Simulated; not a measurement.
# CH₅OSSi radical: a few dozen steps of dynamics

What does CH₅OSSi radical do in its first 20 fs with a Nosé-Hoover thermostat, with the temperature set to 500 K?

Program: an electronic-structure code, Gaussian basis. Level of theory: PBE/def2-SVP with D4 dispersion. These are calculated values, not measurements.

## 1. The geometry

An earlier PBE0-D4 in a triple-zeta def2 set relaxation fixed the geometry.

SMILES `CO[SiH]S`, 9 atoms, charge 0, spin multiplicity 2.

Atoms are counted from 1 here; the program's logs count them from 0.

Bond lengths: C1–O2 1.412 Å, C1–H5 1.091 Å, C1–H6 1.094 Å, C1–H7 1.096 Å, O2–Si3 1.644 Å, Si3–S4 2.127 Å, Si3–H8 1.498 Å, S4–H9 1.344 Å. Angles: O2–C1–H5 108.0°, O2–C1–H6 111.2°, O2–C1–H7 111.7°, H5–C1–H6 108.7°, H5–C1–H7 108.6°, H6–C1–H7 108.7°, C1–O2–Si3 123.5°, O2–Si3–S4 110.4°, O2–Si3–H8 109.7°, S4–Si3–H8 105.2°, Si3–S4–H9 94.8°.

## 2. The run

Input file in.yaml:

```yaml
crystal:
  periodic: [false, false, false]
  atoms:
    - {symbol: C, position_ang: [-1.412664, 0.428349, 0.542316]}
    - {symbol: O, position_ang: [-0.008768, 0.349576, 0.417959]}
    - {symbol: Si, position_ang: [0.752235, -0.372083, -0.848616]}
    - {symbol: S, position_ang: [2.806361, -0.689023, -0.397105]}
    - {symbol: H, position_ang: [-1.644360, 0.697786, 1.573673]}
    - {symbol: H, position_ang: [-1.825727, 1.194570, -0.120983]}
    - {symbol: H, position_ang: [-1.893231, -0.530143, 0.315493]}
    - {symbol: H, position_ang: [0.182413, -1.739538, -1.067845]}
    - {symbol: H, position_ang: [3.132239, 0.614209, -0.432093]}
basis:
  gaussian: {orbitals: def2-SVP}
magnetization: {spin_polarized: true, initial_magnetization: 1}
hamiltonian: {xc: {name: PBE}, dispersion: d4}
md: {timestep: 1 fs, n_steps: 20, ensemble: nvt_nose_hoover, temperature: 500, initial_velocities: maxwell_boltzmann, seed: 585}
```

Launch:

```sh
dft run in.yaml --threads 4 --pin off --events-out ev --progress --plain --max-ram 10444MiB
```

The program printed:

```text
Functional definition: PBE
  name "PBE"
  cite "Perdew, Burke & Ernzerhof, Phys. Rev. Lett. 77, 3865 (1996) doi:10.1103/PhysRevLett.77.3865"
  parent pbe
  parameter kappa = 0.804
  parameter beta = 0.06672455060314922
  exchange = pbe_x(kappa = kappa, mu = beta*pi^2/3)
  correlation = pbe_c(beta = beta)
992 factors; their error is unknown
mean field evaluation 1: about -21851.7866 eV, gradient 3.7e1 eV
mean field evaluation 2: about -21816.1271 eV, gradient 9.5e1 eV
mean field evaluation 4: about -21857.6587 eV, gradient 6.7e0 eV
mean field evaluation 8: about -21857.8429 eV, gradient 1.5e-1 eV
mean field evaluation 16: about -21857.7789 eV, gradient 1.1e-4 eV
mean field -21857.77886751 eV, -803.2585576464 hartree, gradient 1.6e-5 eV, S^2 0.751445; 0 other end points of the search recorded, 0 dependent functions left out
the calculation of the forces begins
reference -21857.77890144 eV, -803.2585588931 hartree; 25, 24 occupied and 64, 65 virtual orbitals, 992 factors
md step     0: t =     0.00 fs  T =   500.0 K  F+E_penalty+E_count = -21857.97053616 eV  E_kin = 0.452410 eV  conserved = -21857.51812616 eV  (31 SCF iters)
these checks for a lower state are left out or cut short: starts, cluster_reference, orbital_swaps, neighbouring_geometries, increment
992 factors; their error is unknown
mean field -21857.75327880 eV, -803.2576172785 hartree, gradient 8.3e-6 eV, S^2 0.751439; 0 other end points of the search recorded, 0 dependent functions left out
the calculation of the forces begins
reference -21857.75331267 eV, -803.2576185234 hartree; 25, 24 occupied and 64, 65 virtual orbitals, 992 factors
md step     1: t =     1.00 fs  T =   474.2 K  F+E_penalty+E_count = -21857.94505386 eV  E_kin = 0.429026 eV  conserved = -21857.51602824 eV  (32 SCF iters, 3 dispersion substeps)
these checks for a lower state are left out or cut short: starts, cluster_reference, orbital_swaps, neighbouring_geometries, increment
992 factors; their error is unknown
mean field evaluation 32: about -21857.6994 eV, gradient 1.1e-5 eV
mean field -21857.69942136 eV, -803.2556380540 hartree, gradient 1.1e-5 eV, S^2 0.751438; 0 other end points of the search recorded, 0 dependent functions left out
the calculation of the forces begins
reference -21857.69945518 eV, -803.2556392972 hartree; 25, 24 occupied and 64, 65 virtual orbitals, 992 factors
md step     2: t =     2.00 fs  T =   417.5 K  F+E_penalty+E_count = -21857.89123377 eV  E_kin = 0.377781 eV  conserved = -21857.51345867 eV  (32 SCF iters, 3 dispersion substeps)
these checks for a lower state are left out or cut short: starts, cluster_reference, orbital_swaps, neighbouring_geometries, increment
992 factors; their error is unknown
mean field -21857.65493415 eV, -803.2540031792 hartree, gradient 1.1e-5 eV, S^2 0.751441; 0 other end points of the search recorded, 0 dependent functions left out
the calculation of the forces begins
reference -21857.65496794 eV, -803.2540044212 hartree; 25, 24 occupied and 64, 65 virtual orbitals, 992 factors
md step     3: t =     3.00 fs  T =   369.0 K  F+E_penalty+E_count = -21857.84670011 eV  E_kin = 0.333906 eV  conserved = -21857.51281633 eV  (32 SCF iters, 3 dispersion substeps)
these checks for a lower state are left out or cut short: starts, cluster_reference, orbital_swaps, neighbouring_geometries, increment
992 factors; their error is unknown
mean field -21857.63137128 eV, -803.2531372597 hartree, gradient 1.1e-5 eV, S^2 0.751447; 0 other end points of the search recorded, 0 dependent functions left out
the calculation of the forces begins
reference -21857.63140506 eV, -803.2531385013 hartree; 25, 24 occupied and 64, 65 virtual orbitals, 992 factors
md step     4: t =     4.00 fs  T =   342.3 K  F+E_penalty+E_count = -21857.82300381 eV  E_kin = 0.309749 eV  conserved = -21857.51330723 eV  (32 SCF iters, 3 dispersion substeps)
these checks for a lower state are left out or cut short: starts, cluster_reference, orbital_swaps, neighbouring_geometries, increment
992 factors; their error is unknown
mean field -21857.62186932 eV, -803.2527880692 hartree, gradient 1.1e-5 eV, S^2 0.751457; 0 other end points of the search recorded, 0 dependent functions left out
the calculation of the forces begins
reference -21857.62190313 eV, -803.2527893116 hartree; 25, 24 occupied and 64, 65 virtual orbitals, 992 factors
md step     5: t =     5.00 fs  T =   330.9 K  F+E_penalty+E_count = -21857.81330043 eV  E_kin = 0.299441 eV  conserved = -21857.51396109 eV  (31 SCF iters, 3 dispersion substeps)
these checks for a lower state are left out or cut short: starts, cluster_reference, orbital_swaps, neighbouring_geometries, increment
992 factors; their error is unknown
mean field -21857.61565390 eV, -803.2525596569 hartree, gradient 1.1e-5 eV, S^2 0.751472; 0 other end points of the search recorded, 0 dependent functions left out
the calculation of the forces begins
reference -21857.61568777 eV, -803.2525609016 hartree; 25, 24 occupied and 64, 65 virtual orbitals, 992 factors
md step     6: t =     6.00 fs  T =   323.2 K  F+E_penalty+E_count = -21857.80685060 eV  E_kin = 0.292432 eV  conserved = -21857.51458704 eV  (31 SCF iters, 3 dispersion substeps)
these checks for a lower state are left out or cut short: starts, cluster_reference, orbital_swaps, neighbouring_geometries, increment
992 factors; their error is unknown
mean field evaluation 64: about -21857.6032 eV, gradient 9.3e-2 eV
mean field -21857.60323061 eV, -803.2521031094 hartree, gradient 1.1e-5 eV, S^2 0.751494; 0 other end points of the search recorded, 0 dependent functions left out
the calculation of the forces begins
reference -21857.60326457 eV, -803.2521043573 hartree; 25, 24 occupied and 64, 65 virtual orbitals, 992 factors
md step     7: t =     7.00 fs  T =   309.2 K  F+E_penalty+E_count = -21857.79418650 eV  E_kin = 0.279784 eV  conserved = -21857.51465576 eV  (32 SCF iters, 3 dispersion substeps)
these checks for a lower state are left out or cut short: starts, cluster_reference, orbital_swaps, neighbouring_geometries, increment
992 factors; their error is unknown
mean field -21857.58454595 eV, -803.2514164609 hartree, gradient 1.3e-5 eV, S^2 0.751522; 0 other end points of the search recorded, 0 dependent functions left out
the calculation of the forces begins
reference -21857.58457999 eV, -803.2514177115 hartree; 25, 24 occupied and 64, 65 virtual orbitals, 992 factors
md step     8: t =     8.00 fs  T =   289.5 K  F+E_penalty+E_count = -21857.77526673 eV  E_kin = 0.261928 eV  conserved = -21857.51369333 eV  (31 SCF iters, 3 dispersion substeps)
these checks for a lower state are left out or cut short: starts, cluster_reference, orbital_swaps, neighbouring_geometries, increment
992 factors; their error is unknown
mean field -21857.57316392 eV, -803.2509981789 hartree, gradient 1.1e-5 eV, S^2 0.751551; 0 other end points of the search recorded, 0 dependent functions left out
the calculation of the forces begins
reference -21857.57319798 eV, -803.2509994306 hartree; 25, 24 occupied and 64, 65 virtual orbitals, 992 factors
md step     9: t =     9.00 fs  T =   277.3 K  F+E_penalty+E_count = -21857.76366100 eV  E_kin = 0.250916 eV  conserved = -21857.51321715 eV  (32 SCF iters, 3 dispersion substeps)
these checks for a lower state are left out or cut short: starts, cluster_reference, orbital_swaps, neighbouring_geometries, increment
992 factors; their error is unknown
mean field -21857.57471102 eV, -803.2510550338 hartree, gradient 1.2e-5 eV, S^2 0.751575; 0 other end points of the search recorded, 0 dependent functions left out
the calculation of the forces begins
reference -21857.57474504 eV, -803.2510562840 hartree; 25, 24 occupied and 64, 65 virtual orbitals, 992 factors
md step    10: t =    10.00 fs  T =   277.6 K  F+E_penalty+E_count = -21857.76498884 eV  E_kin = 0.251152 eV  conserved = -21857.51444719 eV  (32 SCF iters, 3 dispersion substeps)
these checks for a lower state are left out or cut short: starts, cluster_reference, orbital_swaps, neighbouring_geometries, increment
992 factors; their error is unknown
mean field evaluation 96: about -21857.5731 eV, gradient 1.4e-5 eV
mean field -21857.57305114 eV, -803.2509940343 hartree, gradient 1.4e-5 eV, S^2 0.751589; 0 other end points of the search recorded, 0 dependent functions left out
the calculation of the forces begins
reference -21857.57308504 eV, -803.2509952802 hartree; 25, 24 occupied and 64, 65 virtual orbitals, 992 factors
md step    11: t =    11.00 fs  T =   275.2 K  F+E_penalty+E_count = -21857.76309522 eV  E_kin = 0.248979 eV  conserved = -21857.51488582 eV  (32 SCF iters, 3 dispersion substeps)
these checks for a lower state are left out or cut short: starts, cluster_reference, orbital_swaps, neighbouring_geometries, increment
992 factors; their error is unknown
mean field -21857.56251016 eV, -803.2506066603 hartree, gradient 1.5e-5 eV, S^2 0.751589; 0 other end points of the search recorded, 0 dependent functions left out
the calculation of the forces begins
reference -21857.56254389 eV, -803.2506079000 hartree; 25, 24 occupied and 64, 65 virtual orbitals, 992 factors
md step    12: t =    12.00 fs  T =   264.9 K  F+E_penalty+E_count = -21857.75230217 eV  E_kin = 0.239711 eV  conserved = -21857.51353896 eV  (30 SCF iters, 3 dispersion substeps)
these checks for a lower state are left out or cut short: starts, cluster_reference, orbital_swaps, neighbouring_geometries, increment
992 factors; their error is unknown
mean field -21857.56044485 eV, -803.2505307616 hartree, gradient 1.3e-5 eV, S^2 0.751577; 0 other end points of the search recorded, 0 dependent functions left out
the calculation of the forces begins
reference -21857.56047839 eV, -803.2505319941 hartree; 25, 24 occupied and 64, 65 virtual orbitals, 992 factors
md step    13: t =    13.00 fs  T =   263.0 K  F+E_penalty+E_count = -21857.74999273 eV  E_kin = 0.237953 eV  conserved = -21857.51318391 eV  (33 SCF iters, 3 dispersion substeps)
these checks for a lower state are left out or cut short: starts, cluster_reference, orbital_swaps, neighbouring_geometries, increment
992 factors; their error is unknown
mean field -21857.57165129 eV, -803.2509425907 hartree, gradient 1.4e-5 eV, S^2 0.751559; 0 other end points of the search recorded, 0 dependent functions left out
the calculation of the forces begins
reference -21857.57168463 eV, -803.2509438158 hartree; 25, 24 occupied and 64, 65 virtual orbitals, 992 factors
md step    14: t =    14.00 fs  T =   274.0 K  F+E_penalty+E_count = -21857.76099807 eV  E_kin = 0.247899 eV  conserved = -21857.51446633 eV  (33 SCF iters, 3 dispersion substeps)
these checks for a lower state are left out or cut short: starts, cluster_reference, orbital_swaps, neighbouring_geometries, increment
992 factors; their error is unknown
mean field -21857.57849188 eV, -803.2511939779 hartree, gradient 1.5e-5 eV, S^2 0.751539; 0 other end points of the search recorded, 0 dependent functions left out
the calculation of the forces begins
reference -21857.57852505 eV, -803.2511951969 hartree; 25, 24 occupied and 64, 65 virtual orbitals, 992 factors
md step    15: t =    15.00 fs  T =   280.8 K  F+E_penalty+E_count = -21857.76770159 eV  E_kin = 0.254085 eV  conserved = -21857.51523788 eV  (33 SCF iters, 3 dispersion substeps)
these checks for a lower state are left out or cut short: starts, cluster_reference, orbital_swaps, neighbouring_geometries, increment
992 factors; their error is unknown
mean field evaluation 128: about -21857.5692 eV, gradient 3.3e-5 eV
mean field -21857.56921003 eV, -803.2508528761 hartree, gradient 1.5e-5 eV, S^2 0.751523; 0 other end points of the search recorded, 0 dependent functions left out
the calculation of the forces begins
reference -21857.56924309 eV, -803.2508540911 hartree; 25, 24 occupied and 64, 65 virtual orbitals, 992 factors
md step    16: t =    16.00 fs  T =   271.4 K  F+E_penalty+E_count = -21857.75835372 eV  E_kin = 0.245528 eV  conserved = -21857.51472187 eV  (33 SCF iters, 3 dispersion substeps)
these checks for a lower state are left out or cut short: starts, cluster_reference, orbital_swaps, neighbouring_geometries, increment
992 factors; their error is unknown
mean field -21857.55088828 eV, -803.2501795643 hartree, gradient 1.7e-5 eV, S^2 0.751513; 0 other end points of the search recorded, 0 dependent functions left out
the calculation of the forces begins
reference -21857.55092130 eV, -803.2501807776 hartree; 25, 24 occupied and 64, 65 virtual orbitals, 992 factors
md step    17: t =    17.00 fs  T =   252.5 K  F+E_penalty+E_count = -21857.74002734 eV  E_kin = 0.228484 eV  conserved = -21857.51372210 eV  (32 SCF iters, 3 dispersion substeps)
these checks for a lower state are left out or cut short: starts, cluster_reference, orbital_swaps, neighbouring_geometries, increment
992 factors; their error is unknown
mean field -21857.53959073 eV, -803.2497643867 hartree, gradient 1.7e-5 eV, S^2 0.751508; 0 other end points of the search recorded, 0 dependent functions left out
the calculation of the forces begins
reference -21857.53962374 eV, -803.2497656000 hartree; 25, 24 occupied and 64, 65 virtual orbitals, 992 factors
md step    18: t =    18.00 fs  T =   241.5 K  F+E_penalty+E_count = -21857.72875241 eV  E_kin = 0.218500 eV  conserved = -21857.51272129 eV  (32 SCF iters, 3 dispersion substeps)
these checks for a lower state are left out or cut short: starts, cluster_reference, orbital_swaps, neighbouring_geometries, increment
992 factors; their error is unknown
mean field -21857.55214890 eV, -803.2502258912 hartree, gradient 1.6e-5 eV, S^2 0.751509; 0 other end points of the search recorded, 0 dependent functions left out
the calculation of the forces begins
reference -21857.55218195 eV, -803.2502271056 hartree; 25, 24 occupied and 64, 65 virtual orbitals, 992 factors
992 factors; their error is unknown
mean field evaluation 160: about -21857.6120 eV, gradient 6.2e-1 eV
mean field -21857.55214890 eV, -803.2502258912 hartree, gradient 1.6e-5 eV, S^2 0.751509; 1 other end points of the search recorded, 0 dependent functions left out
the calculation of the forces begins
reference -21857.55218195 eV, -803.2502271056 hartree; 25, 24 occupied and 64, 65 virtual orbitals, 992 factors
md step    19: t =    19.00 fs  T =   256.5 K  F+E_penalty+E_count = -21857.74132050 eV  E_kin = 0.232119 eV  conserved = -21857.51198534 eV  (32 SCF iters, 3 dispersion substeps)
these checks for a lower state are left out or cut short: starts, cluster_reference, orbital_swaps, neighbouring_geometries, increment
992 factors; their error is unknown
mean field -21857.59921875 eV, -803.2519556761 hartree, gradient 1.5e-5 eV, S^2 0.751517; 0 other end points of the search recorded, 0 dependent functions left out
the calculation of the forces begins
reference -21857.59925185 eV, -803.2519568927 hartree; 25, 24 occupied and 64, 65 virtual orbitals, 992 factors
992 factors; their error is unknown
mean field evaluation 192: about -21857.5991 eV, gradient 1.2e-1 eV
mean field -21857.59921875 eV, -803.2519556761 hartree, gradient 1.5e-5 eV, S^2 0.751517; 1 other end points of the search recorded, 0 dependent functions left out
the calculation of the forces begins
reference -21857.59925185 eV, -803.2519568927 hartree; 25, 24 occupied and 64, 65 virtual orbitals, 992 factors
md step    20: t =    20.00 fs  T =   307.9 K  F+E_penalty+E_count = -21857.78837033 eV  E_kin = 0.278625 eV  conserved = -21857.51291223 eV  (32 SCF iters, 3 dispersion substeps)
Total energy: -21857.78840343 eV, -803.2589080851 hartree
Atom 0 at    -1.449195     0.432367     0.570445 Å, force    -0.086243    -1.459784     1.174693 eV/Å
Atom 1 at    -0.037055     0.444170     0.428531 Å, force     0.410944    -0.978484    -0.901896 eV/Å
Atom 2 at     0.775400    -0.419804    -0.882734 Å, force    -0.950536     1.650675     0.979799 eV/Å
Atom 3 at     2.826309    -0.692699    -0.407850 Å, force     0.423875     0.424275     0.337866 eV/Å
Atom 4 at    -1.759359     0.384055     1.659573 Å, force     0.593626     0.058979    -0.360284 eV/Å
Atom 5 at    -1.863825     1.351718     0.217479 Å, force    -0.679345     1.196227    -0.778555 eV/Å
Atom 6 at    -2.018913    -0.450854     0.136212 Å, force     0.623512     0.474166    -0.193454 eV/Å
Atom 7 at     0.261958    -1.780034    -0.918371 Å, force    -0.480080    -1.082649    -0.144986 eV/Å
Atom 8 at     2.935845     0.629235    -0.037246 Å, force     0.144249    -0.283404    -0.113183 eV/Å
Dipole moment:    -0.246057     0.102753    -0.015213 e Å
```

Run time: 22 s. Hardware: 4 threads of AMD EPYC 7B13, shared host.

## 3. The trajectory

Step by step, with energies from the first frame:

```tsv
time (fs)	T (K)	potential (meV)	conserved (meV)	Si3–H8 (Å)
0.0	500	0.0	0.00	1.498
1.0	474	25.5	2.10	1.471
2.0	418	79.3	4.67	1.454
3.0	369	123.8	5.31	1.450
4.0	342	147.5	4.82	1.458
5.0	331	157.2	4.16	1.479
6.0	323	163.7	3.54	1.507
7.0	309	176.3	3.47	1.537
8.0	289	195.3	4.43	1.566
9.0	277	206.9	4.91	1.589
10.0	278	205.5	3.68	1.603
11.0	275	207.4	3.24	1.608
12.0	265	218.2	4.59	1.602
13.0	263	220.5	4.94	1.586
14.0	274	209.5	3.66	1.561
15.0	281	202.8	2.89	1.532
16.0	271	212.2	3.40	1.501
17.0	253	230.5	4.40	1.473
18.0	241	241.8	5.40	1.454
19.0	257	229.2	6.14	1.447
20.0	308	182.2	5.21	1.454
```

Positions (Å) and forces (eV/Å) at 20.0 fs:

```xyz
9

C    -1.449    0.432    0.570   -0.086   -1.460    1.175
O    -0.037    0.444    0.429    0.411   -0.978   -0.902
Si    0.775   -0.420   -0.883   -0.951    1.651    0.980
S     2.826   -0.693   -0.408    0.424    0.424    0.338
H    -1.759    0.384    1.660    0.594    0.059   -0.360
H    -1.864    1.352    0.217   -0.679    1.196   -0.779
H    -2.019   -0.451    0.136    0.624    0.474   -0.193
H     0.262   -1.780   -0.918   -0.480   -1.083   -0.145
H     2.936    0.629   -0.037    0.144   -0.283   -0.113
```

## 4. Results

| quantity | value |
| --- | --- |
| length | 20 steps of 1.0 fs |
| temperature, first and last frame | 500, 308 K |
| temperature, second half | mean 270 K, from 241 to 308 K |
| swing of the potential | 242 meV |
| largest change of the conserved energy | 6.14 meV |
| range of Si3–H8 | 1.447 to 1.608 Å |

What this shows: From 500 K at the start the temperature swings between 241 and 500 K: with 9 atoms it has no steady value yet; starting near a minimum, about half of the kinetic energy flows into the potential. The conserved energy moves by 6.14 meV, 2.5 % of the potential's swing, so the step is short enough for this stretch. Si3–H8 swings most, by 0.16 Å; no bond breaks. A run of 20 fs gives no averages.
